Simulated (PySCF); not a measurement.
**r2SCAN/def2-TZVPPD run of H2Se (hydrogen selenide)**

What is the vertical ionisation energy of H2Se (hydrogen selenide) at r2SCAN/def2-TZVPPD? 

The calculation is run with PySCF 2.14.0.

1 further run of the same task is left out (set aside as unsound or not needed).

**The experiment to reproduce.**

NIST CCCBDB quotes, for the gas: dipole moment 0.63 D.

How close the calculation comes is told below.

## Step 1: The system as given

H2Se has 3 atoms, charge 0, and is taken as a singlet. As SMILES, `[SeH2]`. Geometry: relaxed at PBE0-D4/def2-TZVP.

Bond lengths: Se1–H2 1.467 Å, Se1–H3 1.467 Å. Angles: H2–Se1–H3 91.2°.

## Step 2: A single-point energy at r2SCAN/def2-TZVPPD

Input file run.py:

```python
from pyscf import gto, dft

mol = gto.Mole()
mol.atom = '''
Se   0.560660  -0.274700   0.280190
H    0.045430   1.091880   0.143880
H   -0.606090  -0.817190  -0.424060
'''
mol.verbose = 3
mol.max_memory = 1860
mol.basis = 'def2-tzvppd'
mol.build()

myscf = dft.RKS(mol)
myscf.xc = 'r2scan'
myscf.grids.level = 5
myscf.conv_tol = 1e-10
myscf.kernel()
if not myscf.converged:
    myscf = myscf.newton().run(myscf.mo_coeff, myscf.mo_occ)

e_tot = myscf.e_tot
print('E(%s) = %.9f' % ('R2SCAN', e_tot))
```

The run is started by

```sh
$ OMP_NUM_THREADS=1 python run.py
```

Log:

```text
converged SCF energy = -2402.7366119281
E(R2SCAN) = -2402.736611928
```

Run time: 12 s. Hardware: 1 thread of Arm Neoverse V1, shared host; peak memory 0.48 GiB.

## Step 3: The doublet cation

Input file run.py:

```python
from pyscf import gto, dft

mol = gto.M(
    atom='''
Se     1.059494    -0.519108     0.529482
H      0.085850     2.063354     0.271894
H     -1.145344    -1.544265    -0.801357
''',
    max_memory=1860,
    basis='def2-tzvppd',
    spin=1,
    verbose=4,
    unit='bohr',
    charge=1,
)

mf = dft.UKS(mol)
mf.xc = 'r2scan'
mf.grids.level = 5
mf.conv_tol = 1e-10
mf.kernel()
if not mf.converged:
    mf = mf.newton().run(mf.mo_coeff, mf.mo_occ)

e_final = mf.e_tot
print(f'total energy: {e_final:.8f} hartree')
```

The run is started by

```sh
$ OMP_NUM_THREADS=1 python run.py
```

Log:

```text
PySCF version 2.14.0

[INPUT] num. atoms = 3
[INPUT] num. electrons = 35
[INPUT] charge = 1
[INPUT] spin (= nelec alpha-beta = 2S) = 1
[INPUT] symmetry False subgroup None
[INPUT] Mole.unit = bohr
[INPUT] Symbol           X                Y                Z      unit          X                Y                Z       unit  Magmom
[INPUT]  1 Se     0.560660079906  -0.274700123606   0.280189807992 AA    1.059494000000  -0.519108000000   0.529482000000 Bohr   0.0
[INPUT]  2 H      0.045429863557   1.091879914861   0.143880108586 AA    0.085850000000   2.063354000000   0.271894000000 Bohr   0.0
[INPUT]  3 H     -0.606089943464  -0.817189845621  -0.424059862211 AA   -1.145344000000  -1.544265000000  -0.801357000000 Bohr   0.0

nuclear repulsion = 24.7844465839265
number of shells = 33
number of NR pGTOs = 150
number of NR cGTOs = 91
basis = def2-tzvppd
ecp = {}

[... 37 lines left out ...]
WARN: HOMO -0.271065541854185 >= LUMO -0.271065541854183
[... 42 lines left out ...]
converged SCF energy = -2402.37661354309  <S^2> = 0.75610559  2S+1 = 2.0060963
total energy: -2402.37661354 hartree
```

It took 26 s on 1 thread of Arm Neoverse V1, shared host; peak memory 0.48 GiB.

## Step 4: What came out

At r2SCAN/def2-TZVPPD:

| quantity | value |
| --- | --- |
| singlet H2Se: total energy | -2402.73661 Eh |
| singlet H2Se: dipole moment | 0.74 D |
| singlet H2Se: HOMO energy | -6.23 eV |
| singlet H2Se: LUMO energy | -0.59 eV |
| singlet H2Se: HOMO–LUMO gap | 5.64 eV |
| doublet cation: total energy | -2402.37661 Eh |
| doublet cation: HOMO energy (highest over α and β) | -16.02 eV |
| doublet cation: LUMO energy (lowest over α and β) | -13.17 eV |
| doublet cation: ⟨S²⟩ | 0.756 |
| vertical ionisation energy (to the doublet cation) | 9.796 eV |

Removing an electron at fixed nuclei costs 9.80 eV (945 kJ/mol). The negative HOMO energy of the first species, 6.23 eV, lies 3.56 eV below that difference. At r2SCAN/def2-TZVPPD: The measured dipole moment is 0.63 D (NIST CCCBDB); the computed value is 0.11 D (17 %) too high.
